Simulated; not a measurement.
**SiGe: interstitial Si**

Aim: put interstitial Si into a supercell of SiGe (P6_3mc host), relax it, and see where its spin, its levels and any extra charge sit.

Computed with an electronic-structure code (DFT PBE, scalar-relativistic, plane waves, PAW, unless a step's input says otherwise).

## Step 1: The structure to begin with

The structure is hexagonal, space group P6_3mc (No. 186). The conventional cell has a = 3.904 Å, b = 3.904 Å, c = 6.451 Å, α = 90.00°, β = 90.00°, γ = 120.00°. Si (site symmetry 3m) has 4 Ge at 2.40 to 2.41 Å in its first shell of neighbours. Ge (site symmetry 3m) has 4 Si at 2.40 to 2.41 Å in its first shell of neighbours.

Structure file:

```cif
data_structure
_symmetry_space_group_name_H-M 'P6_3mc'
_symmetry_Int_Tables_number 186
_cell_length_a 3.9045
_cell_length_b 3.9045
_cell_length_c 6.4508
_cell_angle_alpha 90.000
_cell_angle_beta 90.000
_cell_angle_gamma 120.000
_cell_volume 85.17
loop_
_atom_site_label
_atom_site_type_symbol
_atom_site_symmetry_multiplicity
_atom_site_Wyckoff_symbol
_atom_site_fract_x
_atom_site_fract_y
_atom_site_fract_z
_atom_site_occupancy
Si1 Si 2 b 0.66667 0.33333 0.12539 1
Ge1 Ge 2 b 0.66667 0.33333 0.49961 1
```

The runs take a perfect supercell of 48 atoms; the defect goes to fractional position (0.083, 1.000, 0.333).

## Step 2: The perfect supercell

File input.yaml:

```yaml
crystal:
  lattice:
    - [-5.856677, 3.381354, 6.450783]
    - [5.856677, -3.381354, 6.450783]
    - [5.856677, 10.144062, -6.450783]
  atoms:
    - { symbol: Si, position: [0.60397, 0.270637, 0.0] }
    - { symbol: Si, position: [0.10397, 0.770637, 0.0] }
    - { symbol: Si, position: [0.937303, 0.10397, 0.166667] }
    - { symbol: Si, position: [0.437303, 0.60397, 0.166667] }
    - { symbol: Si, position: [0.270637, 0.937304, 0.333333] }
    - { symbol: Si, position: [0.770637, 0.437304, 0.333333] }
    - { symbol: Si, position: [0.60397, 0.770637, 0.5] }
    - { symbol: Si, position: [0.10397, 0.270637, 0.5] }
    - { symbol: Si, position: [0.937303, 0.60397, 0.666667] }
    - { symbol: Si, position: [0.437303, 0.10397, 0.666667] }
    - { symbol: Si, position: [0.270637, 0.437304, 0.833333] }
    - { symbol: Si, position: [0.770637, 0.937304, 0.833333] }
    - { symbol: Si, position: [0.020637, 0.35397, 0.0] }
    - { symbol: Si, position: [0.520637, 0.85397, 0.0] }
    - { symbol: Si, position: [0.35397, 0.187303, 0.166667] }
    - { symbol: Si, position: [0.85397, 0.687303, 0.166667] }
    - { symbol: Si, position: [0.687304, 0.020637, 0.333333] }
    - { symbol: Si, position: [0.187304, 0.520637, 0.333333] }
    - { symbol: Si, position: [0.020637, 0.85397, 0.5] }
    - { symbol: Si, position: [0.520637, 0.35397, 0.5] }
    - { symbol: Si, position: [0.35397, 0.687303, 0.666667] }
    - { symbol: Si, position: [0.85397, 0.187303, 0.666667] }
    - { symbol: Si, position: [0.687304, 0.520637, 0.833333] }
    - { symbol: Si, position: [0.187304, 0.020637, 0.833333] }
    - { symbol: Ge, position: [0.416863, 0.083529, 0.0] }
    - { symbol: Ge, position: [0.916863, 0.583529, 0.0] }
    - { symbol: Ge, position: [0.750196, 0.916862, 0.166667] }
    - { symbol: Ge, position: [0.250196, 0.416862, 0.166667] }
    - { symbol: Ge, position: [0.08353, 0.750196, 0.333333] }
    - { symbol: Ge, position: [0.58353, 0.250196, 0.333333] }
    - { symbol: Ge, position: [0.416863, 0.583529, 0.5] }
    - { symbol: Ge, position: [0.916863, 0.083529, 0.5] }
    - { symbol: Ge, position: [0.750196, 0.416862, 0.666667] }
    - { symbol: Ge, position: [0.250196, 0.916862, 0.666667] }
    - { symbol: Ge, position: [0.08353, 0.250196, 0.833333] }
    - { symbol: Ge, position: [0.58353, 0.750196, 0.833333] }
    - { symbol: Ge, position: [0.833529, 0.166863, 0.0] }
    - { symbol: Ge, position: [0.333529, 0.666863, 0.0] }
    - { symbol: Ge, position: [0.166862, 0.000196, 0.166667] }
    - { symbol: Ge, position: [0.666862, 0.500196, 0.166667] }
    - { symbol: Ge, position: [0.500196, 0.83353, 0.333333] }
    - { symbol: Ge, position: [0.000196, 0.33353, 0.333333] }
    - { symbol: Ge, position: [0.833529, 0.666863, 0.5] }
    - { symbol: Ge, position: [0.333529, 0.166863, 0.5] }
    - { symbol: Ge, position: [0.166862, 0.500196, 0.666667] }
    - { symbol: Ge, position: [0.666862, 0.000196, 0.666667] }
    - { symbol: Ge, position: [0.500196, 0.33353, 0.833333] }
    - { symbol: Ge, position: [0.000196, 0.83353, 0.833333] }
basis:
  ecutwfc: 420
  fft_grid_basis: typed
kpoints:
  mp_grid: { grid: [2, 2, 2] }
hamiltonian:
  xc: pbe
  pseudopotentials: { kind: paw }
scf:
  occupations: { method: gaussian, width: 0.05 }
output:
  forces: true
  stress: false
  eigenvalues: true
  bader: false
  write_density: true
  volumetric_format: npy
```

Started as:

```
> dft run input.yaml --threads 8 --pin off --max-ram 16384MiB --backend cpu --events-out ev --progress --plain --runs-dir out
```

The log of the run (excerpt; [...] marks lines left out):

```text
Warning: the atoms were moved onto the symmetric positions of the space group found under crystal.symmetry.tolerance 1.0e-5 (fractional; no operation is sought that the atoms, as they stand in a round, miss by more than twice it, and no atom is moved by as much as it), and the run uses [...]
Warning: RAYON_NUM_THREADS=8 ignored (pool sized by the plan → 8); use --threads N
[...]
Pseudopotentials: kind: paw
Pseudopotential: Si, paw, valence charge 4, recommended cutoff 420 eV (normal), Si.paw
Pseudopotential: Ge, paw, valence charge 14, recommended cutoff 420 eV (normal), Ge.paw
Functional definition: PBE
[...]
Crystal: 48 atoms, lattice volume = 1021.985 Å³
Basis set: ecut = 420 eV, 20009 PW (Γ), exchange–correlation on 128×128×180 points (8 copies of the dense FFT grid, shifted against one another)
[...]
SCF iter   1: F=—  HF=-118336.931006 eV  |F-HF|=—  |Δ(HF+E_count)|=         —  Δρ=1.09e-3  dr2=1.43e-2  ethr=1.77e-3  ⟨swp⟩=6.0  Hψ=5080  notcnv=0  defer=12
[...]
SCF iter   7: F=-118336.918298 eV  HF=-118336.918298 eV  |F-HF|=2.60e-8  |Δ(HF+E_count)|=   5.96e-8  Δρ=1.70e-6  dr2=2.73e-8  ethr=2.31e-11  ⟨swp⟩=9.6  Hψ=4967  notcnv=0
[...]
SCF converged after 7 iterations
Free energy (F): -118336.918298 eV
[...]
E sigma→0 (E₀):  -118336.918298 eV
Fermi energy:    7.924013 eV
[...]
--- Forces (eV/Å), atoms counted from 1 ---
  atom   1  Si    -0.00893278     0.00515734    -0.01912752
  atom   2  Si    -0.00893278     0.00515734    -0.01912752
  atom   3  Si    -0.00893278     0.00515734    -0.01912752
  atom   4  Si    -0.00893278     0.00515734    -0.01912752
  atom   5  Si    -0.00893278     0.00515734    -0.01912752
  atom   6  Si    -0.00893278     0.00515734    -0.01912752
  atom   7  Si    -0.00893278     0.00515734    -0.01912752
  atom   8  Si    -0.00893278     0.00515734    -0.01912752
[...]
--- Band table (eV; the first three rows and the last of 5) ---
[...]
```

Run time: 11 s. Hardware: 8 threads of Arm Neoverse V2, shared host; peak memory 6 GiB.

## Step 3: Relaxing the defect cell

Atoms within 3.2 Å of the site are nudged at random by about 0.03 Å, and the nearest get small starting moments, so that symmetry and spin can break.

File input.yaml:

```yaml
crystal:
  lattice:
    - [-5.856677, 3.381354, 6.450783]
    - [5.856677, -3.381354, 6.450783]
    - [5.856677, 10.144062, -6.450783]
  atoms:
    - { symbol: Si, position: [0.60397, 0.270637, 0.0] }
    - { symbol: Si, position: [0.10397, 0.770637, 0.0] }
    - { symbol: Si, position: [0.9395955477, 0.1010821985, 0.167774849] }
    - { symbol: Si, position: [0.437303, 0.60397, 0.166667] }
    - { symbol: Si, position: [0.2726045976, 0.9423551863, 0.3359892103], spin: 0.5 }
    - { symbol: Si, position: [0.770637, 0.437304, 0.333333] }
    - { symbol: Si, position: [0.60397, 0.770637, 0.5] }
    - { symbol: Si, position: [0.102746503, 0.2739996199, 0.5028382298] }
    - { symbol: Si, position: [0.937303, 0.60397, 0.666667] }
    - { symbol: Si, position: [0.437303, 0.10397, 0.666667] }
    - { symbol: Si, position: [0.270637, 0.437304, 0.833333] }
    - { symbol: Si, position: [0.770637, 0.937304, 0.833333] }
    - { symbol: Si, position: [0.020637, 0.35397, 0.0] }
    - { symbol: Si, position: [0.520637, 0.85397, 0.0] }
    - { symbol: Si, position: [0.35397, 0.187303, 0.166667] }
    - { symbol: Si, position: [0.8541081027, 0.6878009999, 0.1655204304] }
    - { symbol: Si, position: [0.687304, 0.020637, 0.333333] }
    - { symbol: Si, position: [0.187304, 0.520637, 0.333333] }
    - { symbol: Si, position: [0.0181265387, 0.850947072, 0.4946592796] }
    - { symbol: Si, position: [0.520637, 0.35397, 0.5] }
    - { symbol: Si, position: [0.35397, 0.687303, 0.666667] }
    - { symbol: Si, position: [0.85397, 0.187303, 0.666667] }
    - { symbol: Si, position: [0.687304, 0.520637, 0.833333] }
    - { symbol: Si, position: [0.187304, 0.020637, 0.833333] }
    - { symbol: Ge, position: [0.416863, 0.083529, 0.0] }
    - { symbol: Ge, position: [0.916863, 0.583529, 0.0] }
    - { symbol: Ge, position: [0.7472765698, 0.91324833, 0.1628117416] }
    - { symbol: Ge, position: [0.250196, 0.416862, 0.166667] }
    - { symbol: Ge, position: [0.0795378817, 0.7541265233, 0.333595877], spin: 0.5 }
    - { symbol: Ge, position: [0.58353, 0.250196, 0.333333] }
    - { symbol: Ge, position: [0.416863, 0.583529, 0.5] }
    - { symbol: Ge, position: [0.9175924642, 0.0843893702, 0.4948178094] }
    - { symbol: Ge, position: [0.750196, 0.416862, 0.666667] }
    - { symbol: Ge, position: [0.250196, 0.916862, 0.666667] }
    - { symbol: Ge, position: [0.08353, 0.250196, 0.833333] }
    - { symbol: Ge, position: [0.58353, 0.750196, 0.833333] }
    - { symbol: Ge, position: [0.833529, 0.166863, 0.0] }
    - { symbol: Ge, position: [0.333529, 0.666863, 0.0] }
    - { symbol: Ge, position: [0.1701746207, 0.0015466554, 0.1637612073], spin: 0.5 }
    - { symbol: Ge, position: [0.666862, 0.500196, 0.166667] }
    - { symbol: Ge, position: [0.500196, 0.83353, 0.333333] }
    - { symbol: Ge, position: [0.000196, 0.33353, 0.333333] }
    - { symbol: Ge, position: [0.833529, 0.666863, 0.5] }
    - { symbol: Ge, position: [0.3301854221, 0.1664420829, 0.4972151234], spin: 0.5 }
    - { symbol: Ge, position: [0.166862, 0.500196, 0.666667] }
    - { symbol: Ge, position: [0.666862, 0.000196, 0.666667] }
    - { symbol: Ge, position: [0.500196, 0.33353, 0.833333] }
    - { symbol: Ge, position: [0.000196, 0.83353, 0.833333] }
    - { symbol: Si, position: [0.0839325927, 1.0011661886, 0.3368345837], spin: 0.5 }
magnetization:
  spin_polarized: true
basis:
  ecutwfc: 420
  fft_grid_basis: typed
kpoints:
  mp_grid: { grid: [2, 2, 2] }
hamiltonian:
  xc: pbe
  pseudopotentials: { kind: paw }
scf:
  occupations: { method: gaussian, width: 0.05 }
output:
  forces: true
  stress: false
  eigenvalues: false
  bader: false
  write_density: false
  volumetric_format: npy
  populations: true
relax:
  adjacent_minimum: "off"
  max_steps: 30
  f_tol: 0.05
```

Started as:

```
> dft run input.yaml --threads 8 --pin off --max-ram 16384MiB --backend cpu --events-out ev --progress --plain --runs-dir out
```

The log of the run:

```text
settings of this run that can trade accuracy for cost: output.eigenvalues: false. Do not mix this run's numbers with those of runs without the same settings; the input reference describes each key
Warning: RAYON_NUM_THREADS=8 ignored (pool sized by the plan → 8); use --threads N
Engine: dft, aarch64-unknown-linux-gnu
[... 4 set-up lines as earlier in the session ...]
  parameter kappa = 0.804
  parameter beta = 0.06672455060314922
  exchange = pbe_x(kappa = kappa, mu = beta*pi^2/3)
  correlation = pbe_c(beta = beta)
Crystal: 49 atoms, lattice volume = 1021.985 Å³
Basis set: ecut = 420 eV, 20009 PW (Γ), exchange–correlation on 128×128×180 points (8 copies of the dense FFT grid, shifted against one another)
Bands: 269, of which v1, the nominal top of the filled ones, is band 218 counted from 1 (217 counted from 0)
Symmetry: 1 space group operations
Space group: P1 (ITA 1), of the structure as read, at distance tolerance 1.0e-4 Å
Magnetic group: BNS 1.1 (UNI 1), of the structure as read, at distance tolerance 1.0e-4 Å
k-points: 8
Non-local potential: Si, projectors of the file, l = 0: 2, l = 1: 2, l = 2: 2
Non-local potential: Ge, projectors of the file, l = 0: 2, l = 1: 2, l = 2: 3, l = 3: 1
PAW form: soft (Blöchl's): semilocal exchange-correlation on the pseudo side does not see the compensation charge
PAW one-centre angular grid: Si, 110 points (default); XC on 64 Gauss nodes
PAW one-centre angular grid: Ge, 590 points (default); XC on 64 Gauss nodes
Initial density: superposition of atomic densities (chi_scale 0.1, normalization cell)
Starting moments: Σ|m| = 2.5 μB on 5 of 49 sites
Initial wavefunctions: pseudopotential atomic-orbital guess
Functional: x = pbe(κ = 0.804, μ = 0.2195149727645171), c = pbe(β = 0.06672455060314922)
SCF iter   1: F=—  HF=-118969.424060 eV  |F-HF|=—  |Δ(HF+E_count)|=         —  Δρ=2.46e-2 (↑2.37e-2 ↓2.46e-2)  dr2=1.69e1  dr2_m=1.50e0  M=0.306 μB ∫|m|=0.453 μB  β_m=0.30  ethr=3.10e-3  ⟨swp⟩=6.2  Hψ=16539  notcnv=0  defer=78
preconditioner: auto → Kerker (q_TF=auto, 2.367 Å⁻¹)  [metal: Δε(μ)=0.009 eV  Ē_g=8.218 eV  σ=0.050 eV  W_gap=0.10  n_scr=220 (ndim 8)  ℏωp=16.3 eV  f_vac=0.000  D(μ)=6.03/eV (n_scr^D=14)]
spin=Collinear: Kerker preconditioning applied to the charge; magnetization (m = ρ↑ − ρ↓) channel mixes plain (no charge-response kernel on spin).
SCF iter   2: F=—  HF=-118968.332586 eV  |F-HF|=—  |Δ(HF+E_count)|=    1.09e0  Δρ=1.87e-2 (↑1.80e-2 ↓1.87e-2)  dr2=1.08e1  dr2_m=7.48e-1  M=0.296 μB ∫|m|=0.406 μB  β_m=0.30  ethr=3.10e-3  ⟨swp⟩=1.1  Hψ=4962  notcnv=0  defer=114
SCF iter   3: F=—  HF=-118966.404998 eV  |F-HF|=—  |Δ(HF+E_count)|=    1.93e0  Δρ=7.70e-3 (↑7.21e-3 ↓7.70e-3)  dr2=1.07e0  dr2_m=3.70e-1  M=0.562 μB ∫|m|=0.579 μB  β_m=0.30  ethr=2.47e-3  ⟨swp⟩=4.9  Hψ=5483  notcnv=0  defer=163
SCF iter   4: F=—  HF=-118966.333628 eV  |F-HF|=—  |Δ(HF+E_count)|=   7.14e-2  Δρ=5.17e-3 (↑5.07e-3 ↓5.17e-3)  dr2=5.04e-1  dr2_m=1.85e-1  M=0.451 μB ∫|m|=0.470 μB  β_m=0.30  ethr=2.46e-4  ⟨swp⟩=2.2  Hψ=5214  notcnv=0  defer=687
SCF iter   5: F=—  HF=-118966.348198 eV  |F-HF|=—  |Δ(HF+E_count)|=   1.46e-2  Δρ=3.49e-3 (↑3.49e-3 ↓3.39e-3)  dr2=8.76e-2  dr2_m=9.26e-2  M=0.357 μB ∫|m|=0.381 μB  β_m=0.30  ethr=1.16e-4  ⟨swp⟩=2.1  Hψ=5491  notcnv=0  defer=685
SCF iter   6: F=—  HF=-118966.411147 eV  |F-HF|=—  |Δ(HF+E_count)|=   6.29e-2  Δρ=2.40e-3 (↑2.33e-3 ↓2.40e-3)  dr2=4.19e-2  dr2_m=4.66e-2  M=0.290 μB ∫|m|=0.316 μB  β_m=0.30  ethr=2.01e-5  ⟨swp⟩=2.0  Hψ=5290  notcnv=0  defer=685
SCF iter   7: F=—  HF=-118966.425611 eV  |F-HF|=—  |Δ(HF+E_count)|=   1.45e-2  Δρ=1.65e-3 (↑1.55e-3 ↓1.65e-3)  dr2=1.57e-3  dr2_m=2.35e-2  M=0.274 μB ∫|m|=0.295 μB  β_m=0.30  ethr=9.62e-6  ⟨swp⟩=3.0  Hψ=8951  notcnv=0  defer=685
Mixer restart at iter 7: flushing history
[... 116 lines left out ...]
    - { symbol: Si, position: [0.35646081289169795, 0.6887263773279069, 0.6662258429764121] }
    - { symbol: Si, position: [0.8505659786850166, 0.18994201822748463, 0.6732687217633214] }
    - { symbol: Si, position: [0.6873780309184255, 0.5210579344366001, 0.833665439779574] }
    - { symbol: Si, position: [0.1868640141620363, 0.020485786936117134, 0.8325504255081849] }
    - { symbol: Ge, position: [0.4163908308895487, 0.08335878564855723, -0.0017862873927878137] }
    - { symbol: Ge, position: [0.9177185543171155, 0.5829435923263313, -0.0009743396955799732] }
    - { symbol: Ge, position: [0.7434137830019134, 0.9120856788948135, 0.1583560127206885] }
    - { symbol: Ge, position: [0.25362175261888514, 0.41584367974980635, 0.16611078495922613] }
    - { symbol: Ge, position: [0.08906238538162187, 0.7414251485409733, 0.33314817187122986] }
    - { symbol: Ge, position: [0.5869185877371537, 0.24974587367894807, 0.3331095953636559] }
    - { symbol: Ge, position: [0.42061231210736105, 0.5827544237066706, 0.5001058827956983] }
    - { symbol: Ge, position: [0.9180772302827089, 0.08669283464192895, 0.5078870678525944] }
    - { symbol: Ge, position: [0.7512831442174053, 0.4181988044739684, 0.6680004669493078] }
    - { symbol: Ge, position: [0.25177181406919424, 0.9168800031974328, 0.6671813397248361] }
    - { symbol: Ge, position: [0.08465803784825357, 0.25047920895302245, 0.8336404678734857] }
    - { symbol: Ge, position: [0.5841349777997281, 0.7499488434587926, 0.832530312986708] }
    - { symbol: Ge, position: [0.8331546989100547, 0.16978243804854182, -0.003912935087263425] }
    - { symbol: Ge, position: [0.33134362457172895, 0.6639245457803653, -0.0007647026197239726] }
    - { symbol: Ge, position: [0.16931078551200227, -0.0018956927768993537, 0.16373179821720865] }
    - { symbol: Ge, position: [0.6683850531550947, 0.500102428511378, 0.1658272587999129] }
    - { symbol: Ge, position: [0.5084355642217534, 0.8341009207213193, 0.33312150874755087] }
    - { symbol: Ge, position: [-0.002312552259039873, 0.3336841975141576, 0.3331182834119327] }
    - { symbol: Ge, position: [0.8355151337020555, 0.6673990953831059, 0.5004231236571108] }
    - { symbol: Ge, position: [0.33872951648764976, 0.16751337720065293, 0.5025609294363738] }
    - { symbol: Ge, position: [0.1700534398509077, 0.506644982560561, 0.6700320059221356] }
    - { symbol: Ge, position: [0.6650616535818984, -0.002200180935721754, 0.6670166870001054] }
    - { symbol: Ge, position: [0.5002727554588711, 0.3344585168804968, 0.8334482241126342] }
    - { symbol: Ge, position: [-1.9330997650580657e-5, 0.8340846327274561, 0.8327602011008596] }
    - { symbol: Si, position: [0.021585369435518698, 1.0232631107156565, 0.3330998686793062] }
--- Löwdin populations: 49 sites ---
  site symbol       q [e]    m [muB]
     0     Si      3.8887     0.0000
     1     Si      3.8890     0.0000
     2     Si      3.8934    -0.0000
     3     Si      3.8942     0.0000
     4     Si      3.8908    -0.0000
     5     Si      3.8916     0.0000
     6     Si      3.8942     0.0000
     7     Si      3.8935    -0.0000
     8     Si      3.8887     0.0000
     9     Si      3.8889     0.0000
    10     Si      3.8903     0.0000
    11     Si      3.8903     0.0000
    12     Si      3.8868    -0.0000
    13     Si      3.8981    -0.0000
    14     Si      3.8917     0.0000
    15     Si      3.8934     0.0000
    16     Si      3.8990     0.0000
    17     Si      3.9066     0.0000
    18     Si      3.8934     0.0000
    19     Si      3.8917     0.0000
    20     Si      3.8868    -0.0000
    21     Si      3.8981    -0.0000
    22     Si      3.8903     0.0000
    23     Si      3.8903     0.0000
    24     Ge     14.0509     0.0000
    25     Ge     14.0515    -0.0000
    26     Ge     14.0365     0.0000
    27     Ge     14.0556    -0.0000
    28     Ge     14.0372     0.0000
    29     Ge     14.0513    -0.0000
    30     Ge     14.0555    -0.0000
    31     Ge     14.0365     0.0000
    32     Ge     14.0509     0.0000
    33     Ge     14.0515    -0.0000
    34     Ge     14.0549     0.0000
    35     Ge     14.0550     0.0000
    36     Ge     14.0598     0.0000
    37     Ge     14.0515     0.0000
    38     Ge     14.0323     0.0000
    39     Ge     14.0505     0.0000
    40     Ge     14.0665     0.0000
    41     Ge     14.0333     0.0000
    42     Ge     14.0505    -0.0000
    43     Ge     14.0323     0.0000
    44     Ge     14.0599     0.0000
    45     Ge     14.0515     0.0000
    46     Ge     14.0555     0.0000
    47     Ge     14.0555     0.0000
    48     Si      3.7665    -0.0000
  spilling = 0.003732 (of n_electrons = 436.000000)
settings of this run that can trade accuracy for cost: output.eigenvalues: false. Do not mix this run's numbers with those of runs without the same settings; the input reference describes each key
```

It took 4.9 min on 8 threads of Arm Neoverse V2, shared host; peak memory 10 GiB.

```
step  energy from step 1 (eV)  largest force component (eV/Å)
   1                    0.000                           8.870
   2                   -2.149                           2.489
   3                   -2.546                           0.983
   4                   -2.691                           0.168
   5                   -2.714                           0.095
   6                   -2.718                           0.109
   7                   -2.723                           0.015
   8                   -2.723                           0.015
```

(Part 1 of 4 ends here.)
